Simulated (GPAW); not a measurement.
Al3Pd:

```xyz
4
Lattice="3.9469 0.0000 0.0000 0.0000 3.9469 0.0000 0.0000 0.0000 3.9469" Properties=species:S:1:pos:R:3 pbc="T T T"
Pd    0.0000    0.0000    0.0000
Al    1.9735    1.9735    0.0000
Al    1.9735    0.0000    1.9735
Al    0.0000    1.9735    1.9735
```

The cell comes from a database or a generator and needn't be the stable form of this composition.

- Program: GPAW 26.7.0
- Task: relaxation of cell and atoms
- Functional: PBEsol
- Dispersion: D3(BJ)+ATM
- Potentials or basis: PAW data sets generated in the run's folder for this functional
- Cutoff: 600 eV
- Basis: pw
- k mesh: 7 × 7 × 7
- Occupations: fermi-dirac, width 0.05 eV
- Spin: no spin polarisation

At the start: pressure -5.0 GPa; volume 15.37 Å³/atom.

Problem. Where does the relaxation end?

Solution. Over 4 steps the energy falls by 10.7 meV/atom and the volume is 14.72 Å³/atom (-4.3 %); space group Pm-3m (No. 221, to 0.05 Å).

The path:
```tsv
step	energy change (eV)	largest force (eV/Å)	pressure (GPa)	volume (Å³)
1	0.0000	0.0000	-5.03	61.49
2	-0.0095	0.0000	-4.49	61.17
3	-0.0429	0.0000	0.29	58.73
4	-0.0430	0.0000	-0.01	58.87
```

Final structure:
```
Pd Al
1.0
     3.89015    0.00000    0.00000
     0.00000    3.89015    0.00000
     0.00000    0.00000    3.89015
Pd Al
1 3
Direct
  0.00000 0.00000 0.00000
  0.50000 0.50000 0.00000
  0.50000 0.00000 0.50000
  0.00000 0.50000 0.50000
```

Caveat: the real-space grid changes only in steps as the cell moves; pairwise dispersion overbinds metals, which lowers pressure and volume.

The GPAW run behind this (4 atoms in its input) took 89 s on one thread of Intel Xeon Platinum 8259CL (Skylake/Cascade Lake). The host was shared with other jobs.
